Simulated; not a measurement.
**Fe: stress in a strained cell**

Aim: deform Fe (equal xy, yz and zx engineering shear strains of -2 %) and compute stress, forces and field gradients with LAPW, PAW and all-electron datasets made for the crystal.

Program: an electronic-structure code. Level of theory: DFT LDA, scalar-relativistic. These are calculated values, not measurements.

### 1 The starting structure

It takes space group Fmmm (No. 69, orthorhombic). The conventional cell has a = 2.997 Å, b = 3.883 Å, c = 3.930 Å, α = 90.00°, β = 90.00°, γ = 90.00°. Fe (site symmetry mmm) has 12 Fe at 2.45 to 2.76 Å as nearest neighbours.

Coordinates:

```cif
data_structure
_symmetry_space_group_name_H-M 'Fmmm'
_symmetry_Int_Tables_number 69
_cell_length_a 2.9969
_cell_length_b 3.8835
_cell_length_c 3.9302
_cell_angle_alpha 90.000
_cell_angle_beta 90.000
_cell_angle_gamma 90.000
_cell_volume 45.74
loop_
_atom_site_label
_atom_site_type_symbol
_atom_site_symmetry_multiplicity
_atom_site_Wyckoff_symbol
_atom_site_fract_x
_atom_site_fract_y
_atom_site_fract_z
_atom_site_occupancy
Fe1 Fe 4 a 0.00000 0.00000 0.00000 1
```

The file gives the conventional cell by its symmetry; the runs use the cell typed in the input.

### 2 After the deformation

Space group Fmmm before, P-1 after.

### 3 LAPW, all electrons

input.yaml

```yaml
crystal:
  lattice:
    - [-0.0390684485, 1.922088639, 1.9456877654]
    - [1.4787886583, -0.0346354487, 1.9501207652]
    - [1.479022313, 1.9267552935, -0.034401794]
  atoms:
    - { symbol: Fe, position: [0.0, 0.0, 0.0], spin: 3.0 }
magnetization:
  spin_polarized: true
kpoints:
  mp_grid: { grid: [16, 16, 16] }
  band_path:
    path:
      - [0.0, 0.0, 0.0]
      - [0.0, 0.5, 0.0]
      - [0.0, 0.0, 0.5]
      - [0.0, 0.0, 0.0]
      - [0.5, 0.0, 0.0]
      - [0.5, 0.5, 0.5]
      - [0.0, 0.0, 0.0]
      - [0.5, 0.0, 0.5]
      - [0.5, 0.5, 0.0]
    npoints: 5
scf:
  occupations: { method: fermi_dirac, width: 0.05 }
hamiltonian:
  xc: lda
  pseudopotentials: { kind: all_electron, lapw: { basis_error: 0.0005 } }
output:
  forces: true
  stress: true
  eigenvalues: true
```

The run is started by

```bash
dft run input.yaml --threads 1 --pin off --max-ram 3072MiB --backend cpu --events-out ev --progress --plain --runs-dir out
```

What it wrote (excerpt; [...] marks lines left out):

```text
LAPW: plane waves up to 9.555 Å⁻¹, error target 5.0e-4 eV per atom; small_component_spin mean_spin; Fe in spheres of 1.215 Å, 16 of its electrons in bands, Dirac shells []
[...]
Pseudopotentials: kind: all_electron
Pseudopotential: Fe, LAPW, valence charge 16, Koelling and Harmon's equation, gaussian nucleus
Functional definition: SPW92
[...]
Crystal: 1 atoms, lattice volume = 11.432 Å³
Basis set: ecut = 347.85571594743413 eV, 169 PW (Γ), FFT grids on a1−a2, a2, a3, exchange–correlation at level 2
Bands: 14, of which v1, the nominal top of the filled ones, is band 8 counted from 1 (7 counted from 0)
Symmetry: 2 space group operations
Space group: P-1 (ITA 2), of the structure as read, at distance tolerance 2.3e-5 Å
Magnetic group: BNS 2.4 (UNI 4), of the structure as read, at distance tolerance 2.3e-5 Å
k-points: 2052 of 4096
[...]
Starting moments: Σ|m| = 3 μB on 1 of 1 site
[...]
SCF iter   1: F=—  HF=-34573.527584 eV  |F-HF|=—  |Δ(HF+E_count)|=         —  Δρ=3.57e-2 (↑3.57e-2 ↓3.36e-2)  dr2=6.14e-3  dr2_m=1.22e-1  M=2.261 μB ∫|m|=2.276 μB  β_m=0.30  ethr=3.76e-5  ⟨swp⟩=3.4  Hψ=436016  notcnv=0
[...]
the basis was enlarged: its passes take 1.1 MiB over the memory plan, 2 of 2 planned eigensolver slots
[...]
SCF iter   8: F=-34573.571553 eV  HF=-34573.571553 eV  |F-HF|=7.86e-10  |Δ(HF+E_count)|=   1.47e-8  Δρ=1.71e-6 (↑1.71e-6 ↓1.47e-6)  dr2=2.00e-10  dr2_m=2.06e-10  M=2.173 μB ∫|m|=2.233 μB  ethr=1.08e-11  ⟨swp⟩=2.5  Hψ=147254  notcnv=0
[...]
NSCF: frozen V_eff on 41 k-points
SCF converged after 8 iterations
Magnetization: 2.1731 μB (9.0866 up, 6.9134 down)
Absolute magnetization: 2.2330 μB (∫|ρ↑−ρ↓|)
Spin contamination: 0.0239 ħ² per cell (⟨S²⟩ above its minimum at these occupations)
Per-site moments (μB) at R_I (Å): [(2.2016552860490606, 1.2146065485319426)]
Free energy (F): -34573.571553 eV
[...]
E sigma→0 (E₀):  -34573.566691 eV
Entropy (-TS):   -0.009723 eV (-9.723 meV/atom)
Fermi energy:    18.171717 eV
[...]
--- Forces (eV/Å), atoms counted from 1 ---
  atom   1  Fe     0.00000000     0.00000000     0.00000000
[...]
--- Stress (GPa, compression-positive) ---
      -23.289479       1.874549       1.652851
        1.874549     -14.337143       1.371277
        1.652851       1.371277     -16.045025
  P = ⅓ Tr σ = -17.8905 GPa (-178.905 kbar)
--- Band table (eV; the first three rows and the last of 4104) ---
  k-point 0 ↑: bands = ["-69.1106", "-35.3092", "-35.2936", "-35.2717", "9.5649", "15.6279", "15.8023", "16.1723", "16.9396", "17.3628", "41.1550", "42.5764", "43.2184", "47.2572"]
[...]
```

Run time: 3.2 min. Hardware: 1 thread of Intel Xeon 6975P-C (Granite Rapids), shared host; peak memory 2.5 GiB.

In short: pressure -17.89 GPa; no gap; spin moments Fe 2.20 μB.

### 4 PAW on the default files

input.yaml

```yaml
crystal:
  lattice:
    - [-0.0390684485, 1.922088639, 1.9456877654]
    - [1.4787886583, -0.0346354487, 1.9501207652]
    - [1.479022313, 1.9267552935, -0.034401794]
  atoms:
    - { symbol: Fe, position: [0.0, 0.0, 0.0], spin: 3.0 }
magnetization:
  spin_polarized: true
kpoints:
  mp_grid: { grid: [16, 16, 16] }
scf:
  occupations: { method: fermi_dirac, width: 0.05 }
hamiltonian:
  xc: lda
  pseudopotentials: { kind: paw }
output:
  forces: true
  stress: true
  eigenvalues: true
  efg: { contact_densities: true }
  write_density: true
  write_potential: true
  elf: true
  volumetric_format: npy
```

The run is started by

```bash
dft run input.yaml --threads 1 --pin off --max-ram 3072MiB --backend cpu --events-out ev --progress --plain --runs-dir out
```

What it wrote:

```text
Engine: dft
Pseudopotentials: kind: paw
Pseudopotential: Fe, paw, valence charge 16, recommended cutoff 420 eV (normal)
Functional definition: SPW92
  exchange = slater_x
  correlation = pw_c
Crystal: 1 atoms, lattice volume = 11.432 Å³
Basis set: ecut = 420 eV, 223 PW (Γ)
Bands: 14, of which v1, the nominal top of the filled ones, is band 8 counted from 1 (7 counted from 0)
Symmetry: 2 space group operations
Space group: P-1 (ITA 2), of the structure as read, at distance tolerance 2.3e-5 Å
Magnetic group: BNS 2.4 (UNI 4), of the structure as read, at distance tolerance 2.3e-5 Å
k-points: 2052 of 4096
Non-local potential: Fe, projectors of the file, l = 0: 3, l = 1: 2, l = 2: 3, l = 3: 1
PAW form: soft (Blöchl's): semilocal exchange-correlation on the pseudo side does not see the compensation charge
PAW frozen core: Fe, regenerated for the run's functional, and the local potential with it (the file was generated under x = pbe(κ = 0.804, μ = 0.2195149727645171), c = pbe(β = 0.06672455060314922))
PAW one-centre angular grid: Fe, 590 points (default); XC on 64 Gauss nodes
Initial density: superposition of atomic densities (chi_scale 0.1, normalization cell)
Starting moments: Σ|m| = 3 μB on 1 of 1 site
Initial wavefunctions: pseudopotential atomic-orbital guess
Functional: x = slater, c = lda
SCF iter   1: F=—  HF=-4420.190133 eV  |F-HF|=—  |Δ(HF+E_count)|=         —  Δρ=1.62e-1 (↑1.62e-1 ↓5.16e-2)  dr2=2.01e0  dr2_m=8.02e-1  M=2.016 μB ∫|m|=2.031 μB  β_m=0.30  ethr=3.10e-3  ⟨swp⟩=4.8  Hψ=273503  notcnv=0
Mixer restart at iter 1: flushing history
preconditioner: auto → none  [metal: Δε(μ)=0.001 eV  Ē_g=14.332 eV  σ=0.050 eV  W_gap=0.01  n_scr=0 (ndim 8)  ℏωp=31.1 eV  f_vac=0.000  D(μ)=1.20/eV (n_scr^D=14)]
SCF iter   2: F=—  HF=-4419.219919 eV  |F-HF|=—  |Δ(HF+E_count)|=   9.70e-1  Δρ=3.68e-2 (↑2.18e-2 ↓3.68e-2)  dr2=6.05e-2  dr2_m=6.86e-2  M=2.254 μB ∫|m|=2.288 μB  β_m=0.30  ethr=3.10e-3  ⟨swp⟩=3.4  Hψ=146171  notcnv=0  defer=3774
SCF iter   3: F=—  HF=-4419.480814 eV  |F-HF|=—  |Δ(HF+E_count)|=   2.61e-1  Δρ=2.55e-2 (↑2.13e-2 ↓2.55e-2)  dr2=2.36e-3  dr2_m=5.59e-2  M=2.209 μB ∫|m|=2.247 μB  β_m=0.55  ethr=3.78e-4  ⟨swp⟩=3.3  Hψ=121765  notcnv=0  defer=3867
SCF iter   4: F=—  HF=-4419.790115 eV  |F-HF|=—  |Δ(HF+E_count)|=   3.09e-1  Δρ=9.45e-3 (↑5.56e-3 ↓9.45e-3)  dr2=8.84e-3  dr2_m=3.44e-3  M=2.201 μB ∫|m|=2.254 μB  β_m=0.73  ethr=1.48e-5  ⟨swp⟩=2.5  Hψ=117585  notcnv=0  defer=3879
SCF iter   5: F=—  HF=-4419.852792 eV  |F-HF|=—  |Δ(HF+E_count)|=   6.27e-2  Δρ=2.08e-3 (↑1.28e-3 ↓2.08e-3)  dr2=6.64e-4  dr2_m=1.07e-4  M=2.183 μB ∫|m|=2.242 μB  β_m=0.82  ethr=1.48e-5  ⟨swp⟩=2.1  Hψ=123183  notcnv=0  defer=3895
SCF iter   6: F=—  HF=-4419.855260 eV  |F-HF|=—  |Δ(HF+E_count)|=   2.47e-3  Δρ=6.81e-4 (↑6.81e-4 ↓2.23e-4)  dr2=1.95e-5  dr2_m=1.97e-5  M=2.175 μB ∫|m|=2.236 μB  β_m=0.91  ethr=4.15e-6  ⟨swp⟩=2.6  Hψ=113457  notcnv=0  defer=3923
SCF iter   7: F=—  HF=-4419.855257 eV  |F-HF|=—  |Δ(HF+E_count)|=   3.32e-6  Δρ=3.21e-4 (↑3.21e-4 ↓9.80e-5)  dr2=1.26e-5  dr2_m=1.48e-6  M=2.175 μB ∫|m|=2.236 μB  β_m=0.86  ethr=1.22e-7  ⟨swp⟩=1.0  Hψ=58034  notcnv=0  defer=3925
SCF iter   8: F=—  HF=-4419.855254 eV  |F-HF|=—  |Δ(HF+E_count)|=   3.07e-6  Δρ=2.05e-5 (↑1.23e-5 ↓2.05e-5)  dr2=2.95e-8  dr2_m=1.45e-8  M=2.176 μB ∫|m|=2.236 μB  β_m=0.93  ethr=7.87e-8  ⟨swp⟩=2.1  Hψ=70025  notcnv=0  defer=3923
SCF iter   9: F=-4419.855254 eV  HF=-4419.855254 eV  |F-HF|=5.61e-9  |Δ(HF+E_count)|=   5.08e-9  Δρ=7.10e-6 (↑7.10e-6 ↓4.68e-6)  dr2=6.82e-9  dr2_m=9.28e-10  M=2.176 μB ∫|m|=2.236 μB  ethr=1.84e-10  ⟨swp⟩=7.8  Hψ=316096  notcnv=0
SCF 1 converged in 9 iterations: F = -4419.855254 eV  dr2 = 6.82e-9
SCF converged after 9 iterations
Magnetization: 2.1761 μB (9.0880 up, 6.9120 down)
Absolute magnetization: 2.2365 μB (∫|ρ↑−ρ↓|, with the PAW one-centre terms)
Spin contamination: 0.0240 ħ² per cell (⟨S²⟩ above its minimum at these occupations)
Per-site moments (μB) at R_I (Å): [(2.183924790640388, 1.002050417470573)]
Free energy (F): -4419.855254 eV
Harris-Foulkes:  -4419.855254 eV  (|F-HF|=5.61e-9)
Internal energy: -4419.845546 eV  (E = F + TS)
E sigma→0 (E₀):  -4419.850400 eV
Entropy (-TS):   -0.009708 eV (-9.708 meV/atom)
Fermi energy:    18.047956 eV
--- Per-component energies (eV) ---
  E_band       = -216.171430
  E_kinetic    = 350.801771
  E_local      = -2076.631049  (includes V_loc(G=0)·N_el)
  E_nonlocal   = 222.517225
  E_hartree    = 868.548977
  E_xc         = -117.054833
  E_vxc        = -151.491977  (∫ρ·V_xc dr)
  E_paw        = -1305.541208  (= ΣΔE_a)
  E_vpaw       = -298.461630  (= ΣTr[D̂ρ^β])
  E_aug_tail   = 0.000828  (compensation charges beyond the density's cutoff)
  E_ewald      = -2362.888793
  E_core_change = 0.401536  (= ΣΔE_core)
  E_smearing   = -0.009708  (= −TS)
  E_closure    = 0.000000  (closes the sum)
  Σ components = -4419.855254   (vs F -4419.855254, Δ=0.00e0)
--- Forces (eV/Å), atoms counted from 1 ---
  atom   1  Fe     0.00000000     0.00000000     0.00000000
  max |Σ_I F_I| component: 0.00e0 eV/Å
--- Stress (GPa, compression-positive) ---
      -23.155690       1.880019       1.656691
        1.880011     -14.208358       1.380959
        1.656687       1.380956     -15.925654
  P = ⅓ Tr σ = -17.7632 GPa (-177.632 kbar)
--- PAW observables at the nuclei: V_zz in 10²¹ V/m², potentials from the cell's mean, atoms counted from 1 ---
  atom   1  Fe V_zz =    +0.815287   η = 0.5867   by run symmetry: allowed
            electrostatic potential = -3212.461717 V   contact ρ = 100005.274877 e/Å³   contact ρ_s (e/Å³): all electrons -3.567935, valence +2.027212
--- Band table (eV; the first three rows and the last of 4104) ---
  k-point 0 ↑: bands = ["-69.2507", "-35.4424", "-35.4270", "-35.4059", "9.4296", "15.4991", "15.6744", "16.0455", "16.8174", "17.2416", "41.0422", "42.4623", "43.1037", "47.0828"]
  k-point 1 ↑: bands = ["-69.2477", "-35.4526", "-35.4307", "-35.4130", "9.5861", "15.5108", "15.6858", "16.0698", "16.7832", "17.2256", "40.5290", "41.8651", "43.0336", "46.5975"]
  k-point 2 ↑: bands = ["-69.2392", "-35.4935", "-35.4398", "-35.4224", "10.0433", "15.5169", "15.6536", "16.2223", "16.7040", "17.1907", "38.5068", "41.1850", "42.8380", "45.6161"]
  k-point 2051 ↓: bands = ["-66.6743", "-33.4988", "-33.1585", "-33.0002", "14.3665", "16.5471", "18.8831", "18.9619", "19.7424", "20.6137", "26.8148", "36.3344", "38.7385", "42.1812"]
```

It took 40 s on 1 thread of Intel Xeon 6975P-C (Granite Rapids), shared host; peak memory 0.89 GiB.

In short: pressure -17.76 GPa; no gap; spin moments Fe 2.18 μB; Vzz Fe 0.82 (η = 0.59) (10²¹ V/m²).

Density in a lattice plane of the grid's cell (edges 2.74 and 2.43 Å, at 0.000 of the third edge), which holds Fe.

Ten even steps from ' ' (0.27 e/Å³) to '@' (35.56 e/Å³):
```
%%%%##++--....                          ..--++**
******++--::..                            ..--==
--======--::..                              ..::
..::::::::....                                ..
  ..........                                    
                                                
                                                
                                                
                                                
                                                
                                                
                                                
                                      ..........
....                                ....::::::::
--::..                              ..::--======
**==--..                            ..::--++****
%%**++--..                          ....--++##%%
@@%%##==::..                          ..::==##%%
```
Columns run along the first of these edges and rows up along the second, over one cell in 24 and 18 even steps from the bottom left corner. Atoms in the plane (fractional): Fe at (0.00, 0.00).

ELF in the same plane.

Values, 10 rows by 12 columns:
```
0.80 0.81 0.67 0.44 0.23 0.17 0.27 0.28 0.19 0.21 0.41 0.64
0.57 0.65 0.60 0.45 0.26 0.17 0.24 0.33 0.28 0.19 0.24 0.40
0.32 0.40 0.41 0.35 0.24 0.18 0.23 0.33 0.35 0.29 0.21 0.22
0.20 0.22 0.23 0.22 0.19 0.19 0.25 0.30 0.29 0.29 0.27 0.23
0.24 0.23 0.21 0.19 0.20 0.23 0.26 0.23 0.20 0.19 0.21 0.23
0.20 0.23 0.27 0.29 0.29 0.30 0.25 0.19 0.19 0.22 0.23 0.22
0.32 0.22 0.21 0.29 0.35 0.33 0.23 0.18 0.24 0.35 0.41 0.40
0.57 0.40 0.24 0.19 0.28 0.33 0.24 0.17 0.26 0.45 0.60 0.65
0.80 0.64 0.41 0.21 0.19 0.28 0.27 0.17 0.23 0.44 0.67 0.81
0.90 0.81 0.60 0.33 0.17 0.21 0.30 0.21 0.17 0.33 0.60 0.81
```
Columns run along the first of these edges and rows up along the second, over one cell in 12 and 10 even steps from the bottom left corner. Atoms in the plane (fractional): Fe at (0.00, 0.00).

Both are smooth fields of the valence electrons: close to the nuclei they are not physical.

Spin density (up less down) in a lattice plane of the grid's cell (edges 2.74 and 2.43 Å, at 0.000 of the third edge), which holds Fe.

Ten even steps from ' ' (-0.01 e/Å³) to '@' (5.87 e/Å³):
```
%%####++--::..                        ....--==**
++****==--::..                          ....::==
----==--::....                              ..::
....::::....                                    
    ......                                      
                                                
                                                
                                                
                                                
                                                
                                                
                                                
                                        ......  
..                                    ....::::..
--::..                              ....::--==--
++==::....                          ..::--==****
%%**==--....                        ..::--++####
@@%%**==--....                      ....--==**%%
```
Columns run along the first of these edges and rows up along the second, over one cell in 24 and 18 even steps from the bottom left corner. Atoms in the plane (fractional): Fe at (0.00, 0.00).

[end of part 1 of 2]
